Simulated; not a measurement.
# AlInSb2: a line through a two-coordinate scan

Aim: follow the energy of AlInSb₂ (P-4m2, No. 115; 8 atoms in the cell) along one coordinate, slide along a2, with the other held at slide along a1 = 0.3.

Program: an electronic-structure code. Level of theory: DFT PBE, scalar-relativistic, plane waves, PAW. These are calculated values, not measurements.

4 further runs of the same task are left out: 4 set aside as unsound or not needed. Runs told in other sessions of the task aren't counted.

**1. The structure to begin with**

Symmetry: P-4m2, No. 115, tetragonal system. Conventional cell: a = 4.538 Å, b = 4.538 Å, c = 6.431 Å, α = 90.00°, β = 90.00°, γ = 90.00°. Al (site symmetry -4m2) is surrounded by 4 Sb at 2.72 Å. In (site symmetry -4m2) has 4 Sb at 2.85 Å in its first shell of neighbours. Sb (site symmetry 2mm) is surrounded by 2 Al at 2.72 Å and 2 In at 2.85 Å.

Structure file:

```xyz
4
Lattice="4.5384 0.0000 0.0000 0.0000 4.5384 0.0000 0.0000 0.0000 6.4308" Properties=species:S:1:pos:R:3 pbc="T T T"
Al    0.0000    0.0000    0.0000
In    2.2692    2.2692    3.2154
Sb    0.0000    2.2692    1.4944
Sb    2.2692    0.0000    4.9365
```

It goes back to an entry of the Materials Project, which need not be the stable form.

This cell was relaxed beforehand with the same method: volume 33.11 Å³/atom, gap on the mesh 0.27 eV.

**2. Plan of the line**

Gamma surface: rigid slide across a plane, one fault a cell; the plane is (0 0 1) of the conventional cell, and the faces at the cut hold Sb and In.

First coordinate, slide along a1: 10 values from 0.0 to 0.9, periodic. Second coordinate, slide along a2: 10 values from 0.0 to 0.9, periodic.

Nothing else is relaxed (rigid halves, spacing across the cut fixed). Energies count from the perfect crystal. Points are written as (first, second).

The two vectors of the plane (Å): (-4.538, 0.000, 0.000); (0.000, -4.538, 0.000).

**3. The run at (3/10, 0/10) of the map's two axes**

The input, input.yaml:

```yaml
crystal:
  lattice:
    - [-4.5383880829, 0.0, 0.0]
    - [0.0, -4.5383880829, 0.0]
    - [-1.3615164249, 0.0, 12.8616404176]
  atoms:
    - { symbol: Al, position: [0.90493, 0.0, 0.3169] }
    - { symbol: Al, position: [0.75493, 0.0, 0.8169] }
    - { symbol: In, position: [0.47993, 0.5, 0.0669] }
    - { symbol: In, position: [0.32993, 0.5, 0.5669] }
    - { symbol: Sb, position: [-0.2799261837, 0.5, 0.9330872789] }
    - { symbol: Sb, position: [-0.1299261837, 0.5, 0.4330872789] }
    - { symbol: Sb, position: [0.4397861837, 0.0, 0.2007127211] }
    - { symbol: Sb, position: [0.2897861837, 0.0, 0.7007127211] }
basis:
  ecutwfc: 420
kpoints:
  mp_grid: { grid: [7, 7, 3] }
hamiltonian:
  xc: pbe
  pseudopotentials: { kind: paw, paw: { folder: soft_1 } }
scf:
  occupations: { method: gaussian, width: 0.03 }
output:
  forces: true
  stress: true
  eigenvalues: true
```

Launch:

```sh
$ dft run input.yaml --threads 2 --pin off --max-ram 4096MiB --backend cpu --events-out ev --progress --plain --runs-dir out
```

Standard output (excerpt; [...] marks lines left out):

```text
Warning: RAYON_NUM_THREADS=2 ignored (pool sized by the plan → 2); use --threads N
[...]
Pseudopotentials: kind: paw
Pseudopotential: Al, paw, valence charge 3, recommended cutoff 420 eV (normal), <dir>
Pseudopotential: In, paw, valence charge 13, recommended cutoff 420 eV (normal), <dir>
Pseudopotential: Sb, paw, valence charge 15, recommended cutoff 420 eV (normal), <dir>
Functional definition: PBE
[...]
Crystal: 8 atoms, lattice volume = 264.911 Å³
Basis set: ecut = 420 eV, 5193 PW (Γ), exchange–correlation on 64×64×180 points (8 copies of the dense FFT grid, shifted against one another)
Bands: 56, of which v1, the nominal top of the filled ones, is band 46 counted from 1 (45 counted from 0)
Symmetry: 2 space group operations
Space group: Pm (ITA 6), of the structure as read, at distance tolerance 6.4e-5 Å
k-points: 44 of 147 (time reversal used)
[...]
SCF iter   1: F=—  HF=-38203.453884 eV  |F-HF|=—  |Δ(HF+E_count)|=         —  Δρ=2.64e-2  dr2=1.96e0  ethr=3.10e-3  ⟨swp⟩=9.4  Hψ=11563  notcnv=0
[...]
SCF iter  10: F=-38203.205100 eV  HF=-38203.205100 eV  |F-HF|=5.36e-8  |Δ(HF+E_count)|=   6.77e-7  Δρ=2.21e-6  dr2=2.66e-8  ethr=1.09e-10  ⟨swp⟩=12.6  Hψ=11318  notcnv=0
[...]
SCF converged after 10 iterations
Free energy (F): -38203.205100 eV
[...]
E sigma→0 (E₀):  -38203.205100 eV
Fermi energy:    6.657628 eV
[...]
--- Forces (eV/Å), atoms counted from 1 ---
  atom   1  Al    -0.08330257     0.00000000     0.07091375
  atom   2  Al     0.00905822    -0.00000000    -0.06660495
  atom   3  In    11.62377150     0.00000000    22.47145422
  atom   4  In    -0.00894097     0.00000000     0.01534839
  atom   5  Sb   -11.98215637    -0.00000000   -22.67622620
  atom   6  Sb     0.05121238    -0.00000000    -0.02692868
  atom   7  Sb     0.37042628     0.00000000     0.23477216
  atom   8  Sb     0.01993573    -0.00000000    -0.02271325
[...]
--- Stress (GPa, compression-positive) ---
        6.219317       0.000000      12.689935
        0.000000      -0.300171       0.000000
       12.689934       0.000000      24.063424
  P = ⅓ Tr σ = 9.9942 GPa (99.942 kbar)
--- Band table (eV; the first three rows and the last of 44) ---
[...]
```

It took 16 s on 2 threads of Intel Xeon 6975P-C (Granite Rapids), shared host; peak memory 0.84 GiB.

That is 341 meV/Å² from the zero.

**4. Point (3/10, 1/10) of the map's two axes**

The input, input.yaml:

```yaml
crystal:
  lattice:
    - [-4.5383880829, 0.0, 0.0]
    - [0.0, -4.5383880829, 0.0]
    - [-1.3615164249, -0.4538388083, 12.8616404176]
  atoms:
    - { symbol: Al, position: [0.90493, -0.03169, 0.3169] }
    - { symbol: Al, position: [0.75493, -0.08169, 0.8169] }
    - { symbol: In, position: [0.47993, 0.49331, 0.0669] }
    - { symbol: In, position: [0.32993, 0.44331, 0.5669] }
    - { symbol: Sb, position: [-0.2799261837, 0.4066912721, 0.9330872789] }
    - { symbol: Sb, position: [-0.1299261837, 0.4566912721, 0.4330872789] }
    - { symbol: Sb, position: [0.4397861837, -0.0200712721, 0.2007127211] }
    - { symbol: Sb, position: [0.2897861837, -0.0700712721, 0.7007127211] }
basis:
  ecutwfc: 420
kpoints:
  mp_grid: { grid: [7, 7, 3] }
hamiltonian:
  xc: pbe
  pseudopotentials: { kind: paw, paw: { folder: soft_1 } }
scf:
  occupations: { method: gaussian, width: 0.03 }
output:
  forces: true
  stress: true
  eigenvalues: true
```

Launch:

```sh
$ dft run input.yaml --threads 2 --pin off --max-ram 4096MiB --backend cpu --events-out ev --progress --plain --runs-dir out
```

Standard output (excerpt; [...] marks lines left out):

```text
[...]
SCF converged after 10 iterations
Free energy (F): -38204.327304 eV
[...]
E sigma→0 (E₀):  -38204.327304 eV
Fermi energy:    6.661743 eV
[...]
--- Forces (eV/Å), atoms counted from 1 ---
  atom   1  Al    -0.07953042     0.11570573     0.08667582
  atom   2  Al     0.02233897     0.14951941    -0.08667091
  atom   3  In     9.41893573    -4.69239738    18.20669116
  atom   4  In    -0.00768047     0.05894130     0.02044216
  atom   5  Sb    -9.78366617     4.37633610   -18.42115712
  atom   6  Sb     0.05056992    -0.01195869    -0.03365206
  atom   7  Sb     0.35999900     0.13342236     0.25107126
  atom   8  Sb     0.01903294    -0.12956843    -0.02339035
[...]
--- Stress (GPa, compression-positive) ---
        5.042228      -2.388941      10.369440
       -2.388941       0.926143      -4.012778
       10.369440      -4.012778      19.728927
  P = ⅓ Tr σ = 8.5658 GPa (85.658 kbar)
--- Band table (eV; the first three rows and the last of 74) ---
[...]
```

It took 26 s on 2 threads of Intel Xeon 6975P-C (Granite Rapids), shared host; peak memory 1 GiB.

That is 287 meV/Å² from the zero.

**5. Point (3/10, 2/10) of the map's two axes**

The input, input.yaml:

```yaml
crystal:
  lattice:
    - [-4.5383880829, 0.0, 0.0]
    - [0.0, -4.5383880829, 0.0]
    - [-1.3615164249, -0.9076776166, 12.8616404176]
  atoms:
    - { symbol: Al, position: [0.90493, -0.06338, 0.3169] }
    - { symbol: Al, position: [0.75493, -0.16338, 0.8169] }
    - { symbol: In, position: [0.47993, 0.48662, 0.0669] }
    - { symbol: In, position: [0.32993, 0.38662, 0.5669] }
    - { symbol: Sb, position: [-0.2799261837, 0.3133825442, 0.9330872789] }
    - { symbol: Sb, position: [-0.1299261837, 0.4133825442, 0.4330872789] }
    - { symbol: Sb, position: [0.4397861837, -0.0401425442, 0.2007127211] }
    - { symbol: Sb, position: [0.2897861837, -0.1401425442, 0.7007127211] }
basis:
  ecutwfc: 420
kpoints:
  mp_grid: { grid: [7, 7, 3] }
hamiltonian:
  xc: pbe
  pseudopotentials: { kind: paw, paw: { folder: soft_1 } }
scf:
  occupations: { method: gaussian, width: 0.03 }
output:
  forces: true
  stress: true
  eigenvalues: true
  write_density: true
  write_potential: true
  elf: true
  volumetric_format: npy
```

Launch:

```sh
$ dft run input.yaml --threads 2 --pin off --max-ram 4096MiB --backend cpu --events-out ev --progress --plain --runs-dir out
```

Standard output:

```text
[... 38 lines left out ...]
SCF 1 converged in 10 iterations: F = -38206.499948 eV  dr2 = 2.86e-8
SCF converged after 10 iterations
Free energy (F): -38206.499948 eV
Harris-Foulkes:  -38206.499948 eV  (|F-HF|=4.02e-8)
Internal energy: -38206.499948 eV  (E = F + TS)
E sigma→0 (E₀):  -38206.499948 eV
Fermi energy:    6.634049 eV
--- Per-component energies (eV) ---
  E_band       = -984.303674
  E_kinetic    = 1137.938476
  E_local      = -10786.784529  (includes V_loc(G=0)·N_el)
  E_nonlocal   = 2240.023640
  E_hartree    = 4513.717421
  E_xc         = -753.293597
  E_vxc        = -596.014147  (∫ρ·V_xc dr)
  E_paw        = -27541.768665  (= ΣΔE_a)
  E_vpaw       = -2006.902005  (= ΣTr[D̂ρ^β])
  E_aug_tail   = 0.000842  (compensation charges beyond the density's cutoff)
  E_ewald      = -7016.333535
  E_smearing   = -0.000000  (= −TS)
  E_closure    = -0.000000  (closes the sum)
  Σ components = -38206.499948   (vs F -38206.499948, Δ=0.00e0)
--- Forces (eV/Å), atoms counted from 1 ---
  atom   1  Al    -0.06983899     0.21658184     0.13356674
  atom   2  Al     0.05813656     0.30144185    -0.15799104
  atom   3  In     5.08213339    -4.90805322     9.73074876
  atom   4  In    -0.00473105     0.11299217     0.03412019
  atom   5  Sb    -5.46334025     4.34512625    -9.98175013
  atom   6  Sb     0.04966268    -0.02817058    -0.05216297
  atom   7  Sb     0.33267327     0.20651430     0.32062950
  atom   8  Sb     0.01531416    -0.24644944    -0.02713813
  max |Σ_I F_I| component: 2.29e-5 eV/Å
--- Stress (GPa, compression-positive) ---
        2.756289      -2.356999       5.792924
       -2.356999       2.215135      -3.611081
        5.792923      -3.611081      11.281685
  P = ⅓ Tr σ = 5.4177 GPa (54.177 kbar)
--- Band table (eV; the first three rows and the last of 74) ---
  k-point 0: bands = ["-22.4791", "-22.2579", "-22.2117", "-22.1126", "-22.0913", "-22.0840", "-22.0431", "-22.0383", "-22.0245", "-22.0171", "-21.9701", "-21.9680", "-21.9527", "-21.9476", "-21.9445", "-21.9376", "-21.9324", "-21.9205", "-21.9125", "-21.9106", "-9.3146", "-8.8468", "-8.8109", "-8.5667", "-8.5264", "-8.0087", "-7.9524", "-7.9490", "-7.9037", "-7.8996", "-4.2239", "-3.5319", "-3.4174", "-2.3178", "0.6679", "2.5562", "3.1389", "4.1543", "4.3755", "4.5552", "4.6641", "5.1549", "5.7483", "5.9530", "6.2496", "6.4923", "6.7753", "7.7509", "7.8271", "7.8991", "8.2010", "8.6165", "9.0041", "9.2578", "9.7232", "10.1883"]
  k-point 1: bands = ["-22.4791", "-22.2579", "-22.2117", "-22.1126", "-22.0913", "-22.0840", "-22.0431", "-22.0383", "-22.0245", "-22.0171", "-21.9701", "-21.9680", "-21.9527", "-21.9476", "-21.9445", "-21.9376", "-21.9324", "-21.9205", "-21.9125", "-21.9106", "-9.3146", "-8.8468", "-8.8109", "-8.5667", "-8.5264", "-8.0087", "-7.9524", "-7.9490", "-7.9037", "-7.8996", "-4.1726", "-3.8140", "-3.0136", "-2.5364", "0.9884", "1.8271", "3.8552", "4.2448", "4.3327", "4.4518", "4.6972", "5.1513", "5.5206", "5.6954", "6.0802", "6.4800", "7.4127", "7.6981", "7.8345", "7.9715", "8.0559", "8.6116", "9.0015", "9.0847", "9.8393", "10.2976"]
  k-point 2: bands = ["-22.4792", "-22.2577", "-22.2117", "-22.1125", "-22.0914", "-22.0837", "-22.0431", "-22.0383", "-22.0243", "-22.0171", "-21.9701", "-21.9679", "-21.9527", "-21.9473", "-21.9446", "-21.9377", "-21.9320", "-21.9205", "-21.9125", "-21.9106", "-9.3165", "-8.8454", "-8.8111", "-8.5650", "-8.5269", "-8.0050", "-7.9547", "-7.9517", "-7.9027", "-7.9008", "-4.1165", "-3.4602", "-3.3035", "-2.3130", "0.7294", "2.1820", "2.7415", "3.6251", "4.4473", "4.5608", "4.6605", "4.7813", "5.1155", "5.8176", "6.0385", "6.3446", "7.5874", "7.8969", "8.1454", "8.4901", "8.6454", "8.9231", "9.3674", "9.6017", "9.9854", "10.1644"]
  k-point 73: bands = ["-22.4792", "-22.2577", "-22.2111", "-22.1117", "-22.0920", "-22.0835", "-22.0413", "-22.0390", "-22.0235", "-22.0174", "-21.9706", "-21.9662", "-21.9523", "-21.9470", "-21.9450", "-21.9376", "-21.9314", "-21.9212", "-21.9112", "-21.9104", "-9.3207", "-8.8426", "-8.8082", "-8.5604", "-8.5303", "-7.9959", "-7.9734", "-7.9463", "-7.9087", "-7.8970", "-3.6415", "-2.9164", "-2.6363", "-2.5153", "0.8189", "1.2528", "1.6845", "2.4275", "3.6358", "3.9601", "4.4011", "4.4664", "4.7045", "4.8585", "5.3217", "5.8099", "7.9176", "8.1645", "8.3791", "8.7840", "9.3131", "9.6543", "9.9184", "10.2034", "10.4875", "10.9889"]
```

Run time: 31 s. Hardware: 2 threads of Intel Xeon 6975P-C (Granite Rapids), shared host; peak memory 1 GiB.

Density in a lattice plane of the grid's cell (edges 4.54 and 12.97 Å, at 0.387 of the third edge), which holds In and Sb.

Values in e/Å³, 12 rows by 6 columns:
```
 0.22  0.04  0.07  0.41  6.45  3.29
 0.07  0.02  0.02  0.08  0.21  0.21
 0.02  0.03  0.03  0.02  0.02  0.02
 0.03  0.12  0.19  0.08  0.02  0.01
 0.12  1.84  8.84  1.31  0.10  0.06
 0.48  0.36  1.03  0.41  0.42  1.00
 3.33  0.21  0.06  0.09  0.60 10.41
 0.19  0.06  0.02  0.02  0.08  0.22
 0.02  0.02  0.03  0.03  0.02  0.02
 0.01  0.04  0.15  0.18  0.07  0.02
 0.03  0.08  1.35  4.81  0.51  0.07
 0.10  0.06  0.24  0.74  0.87  0.43
```
Columns run along the first of these edges and rows up along the second, over one cell in 6 and 12 even steps from the bottom left corner. Atoms in the plane (fractional): In at (0.33, 0.57), Sb at (0.87, 0.43).

ELF in the same plane.

Values, 12 rows by 6 columns:
```
0.62 0.10 0.41 0.45 0.09 0.19
0.36 0.03 0.04 0.37 0.58 0.58
0.02 0.04 0.05 0.03 0.04 0.04
0.11 0.25 0.24 0.21 0.04 0.01
0.28 0.22 0.00 0.25 0.29 0.24
0.54 0.34 0.24 0.27 0.61 0.35
0.18 0.54 0.16 0.38 0.41 0.04
0.54 0.26 0.02 0.04 0.35 0.55
0.05 0.03 0.07 0.07 0.03 0.05
0.02 0.18 0.33 0.29 0.20 0.04
0.08 0.22 0.25 0.08 0.25 0.31
0.64 0.15 0.34 0.36 0.44 0.58
```
Columns run along the first of these edges and rows up along the second, over one cell in 6 and 12 even steps from the bottom left corner. Atoms in the plane (fractional): In at (0.33, 0.57), Sb at (0.87, 0.43).

Both are smooth fields of the valence electrons: close to the nuclei they are not physical.

The highest ELF values outside the cores: 0.92 on the Al–Sb line, 1.1 Å from Al; 0.75 beside Sb, off the lines to its neighbours, 1.4 Å from Sb; 0.67 on the Sb–In line, 1.3 Å from Sb.

Energy on the map's scale: 181 meV/Å².

**6. The run at (3/10, 3/10) of the map's two axes**

The input, input.yaml:

```yaml
crystal:
  lattice:
    - [-4.5383880829, 0.0, 0.0]
    - [0.0, -4.5383880829, 0.0]
    - [-1.3615164249, -1.3615164249, 12.8616404176]
  atoms:
    - { symbol: Al, position: [0.90493, -0.09507, 0.3169] }
    - { symbol: Al, position: [0.75493, -0.24507, 0.8169] }
    - { symbol: In, position: [0.47993, 0.47993, 0.0669] }
    - { symbol: In, position: [0.32993, 0.32993, 0.5669] }
    - { symbol: Sb, position: [-0.2799261837, 0.2200738163, 0.9330872789] }
    - { symbol: Sb, position: [-0.1299261837, 0.3700738163, 0.4330872789] }
    - { symbol: Sb, position: [0.4397861837, -0.0602138163, 0.2007127211] }
    - { symbol: Sb, position: [0.2897861837, -0.2102138163, 0.7007127211] }
basis:
  ecutwfc: 420
kpoints:
  mp_grid: { grid: [7, 7, 3] }
hamiltonian:
  xc: pbe
  pseudopotentials: { kind: paw, paw: { folder: soft_1 } }
scf:
  occupations: { method: gaussian, width: 0.03 }
output:
  forces: true
  stress: true
  eigenvalues: true
```

Launch:

```sh
$ dft run input.yaml --threads 2 --pin off --max-ram 4096MiB --backend cpu --events-out ev --progress --plain --runs-dir out
```

Standard output (excerpt; [...] marks lines left out):

```text
Warning: RAYON_NUM_THREADS=2 ignored (pool sized by the plan → 2); use --threads N
[...]
[... 5 set-up lines as earlier in the session ...]
[...]
Crystal: 8 atoms, lattice volume = 264.911 Å³
Basis set: ecut = 420 eV, 5195 PW (Γ), exchange–correlation on 64×64×180 points (8 copies of the dense FFT grid, shifted against one another)
Bands: 56, of which v1, the nominal top of the filled ones, is band 46 counted from 1 (45 counted from 0)
Symmetry: 1 space group operations
Space group: P1 (ITA 1), of the structure as read, at distance tolerance 6.4e-5 Å
k-points: 74 of 147 (time reversal used)
[...]
SCF converged after 10 iterations
Free energy (F): -38207.950337 eV
[...]
E sigma→0 (E₀):  -38207.950328 eV
Entropy (-TS):   -0.000017 eV (-0.002 meV/atom)
Fermi energy:    6.642889 eV
[...]
--- Forces (eV/Å), atoms counted from 1 ---
  atom   1  Al    -0.05926536     0.28109844     0.20473339
  atom   2  Al     0.10445137     0.42094263    -0.29882320
  atom   3  In     1.93181447    -2.41167582     3.37789874
  atom   4  In    -0.00277873     0.14938014     0.04543565
  atom   5  Sb    -2.33095271     1.72507240    -3.71400609
  atom   6  Sb     0.05032802    -0.04661001    -0.07183208
  atom   7  Sb     0.30156474     0.20324137     0.48834612
  atom   8  Sb     0.00484742    -0.32147426    -0.03171963
[...]
--- Stress (GPa, compression-positive) ---
        1.135845      -0.891670       2.463684
       -0.891670       1.475293      -0.786805
        2.463684      -0.786805       5.431923
  P = ⅓ Tr σ = 2.6810 GPa (26.810 kbar)
--- Band table (eV; the first three rows and the last of 74) ---
[...]
```

Wall time 23 s (2 threads of Intel Xeon 6975P-C (Granite Rapids), shared host); peak memory 1 GiB.

Energy on the map's scale: 111 meV/Å².

**7. Grid point (3/10, 4/10) of the map's two axes**

The input, input.yaml:

```yaml
crystal:
  lattice:
    - [-4.5383880829, 0.0, 0.0]
    - [0.0, -4.5383880829, 0.0]
    - [-1.3615164249, -1.8153552332, 12.8616404176]
  atoms:
    - { symbol: Al, position: [0.90493, -0.12676, 0.3169] }
    - { symbol: Al, position: [0.75493, -0.32676, 0.8169] }
    - { symbol: In, position: [0.47993, 0.47324, 0.0669] }
    - { symbol: In, position: [0.32993, 0.27324, 0.5669] }
    - { symbol: Sb, position: [-0.2799261837, 0.1267650884, 0.9330872789] }
    - { symbol: Sb, position: [-0.1299261837, 0.3267650884, 0.4330872789] }
    - { symbol: Sb, position: [0.4397861837, -0.0802850884, 0.2007127211] }
    - { symbol: Sb, position: [0.2897861837, -0.2802850884, 0.7007127211] }
basis:
  ecutwfc: 420
kpoints:
  mp_grid: { grid: [7, 7, 3] }
hamiltonian:
  xc: pbe
  pseudopotentials: { kind: paw, paw: { folder: soft_1 } }
scf:
  occupations: { method: gaussian, width: 0.03 }
output:
  forces: true
  stress: true
  eigenvalues: true
```

Launch:

```sh
$ dft run input.yaml --threads 2 --pin off --max-ram 4096MiB --backend cpu --events-out ev --progress --plain --runs-dir out
```

Standard output (excerpt; [...] marks lines left out):

```text
[...]
SCF converged after 12 iterations
Free energy (F): -38208.331170 eV
[...]
E sigma→0 (E₀):  -38208.330469 eV
Entropy (-TS):   -0.001402 eV (-0.175 meV/atom)
Fermi energy:    6.571521 eV
[...]
--- Forces (eV/Å), atoms counted from 1 ---
  atom   1  Al    -0.04649650     0.23731256     0.26684152
  atom   2  Al     0.08324290     0.37350839    -0.43164940
  atom   3  In     0.70474874    -0.53771150     0.54470798
  atom   4  In    -0.00764880     0.13068095     0.03099573
  atom   5  Sb    -0.97660967    -0.02400011    -1.08772859
  atom   6  Sb     0.03615684    -0.04486559    -0.08107061
  atom   7  Sb     0.22066095     0.13723848     0.80013158
  atom   8  Sb    -0.01405129    -0.27214545    -0.04224432
[...]
--- Stress (GPa, compression-positive) ---
       -0.091814       0.094613       1.125010
        0.094613       0.186123       0.771700
        1.125010       0.771700       3.554973
  P = ⅓ Tr σ = 1.2164 GPa (12.164 kbar)
--- Band table (eV; the first three rows and the last of 74) ---
[...]
```

Wall time 25 s (2 threads of Intel Xeon 6975P-C (Granite Rapids), shared host); peak memory 1 GiB.

That is 92 meV/Å² from the zero.

[end of part 1 of 2]
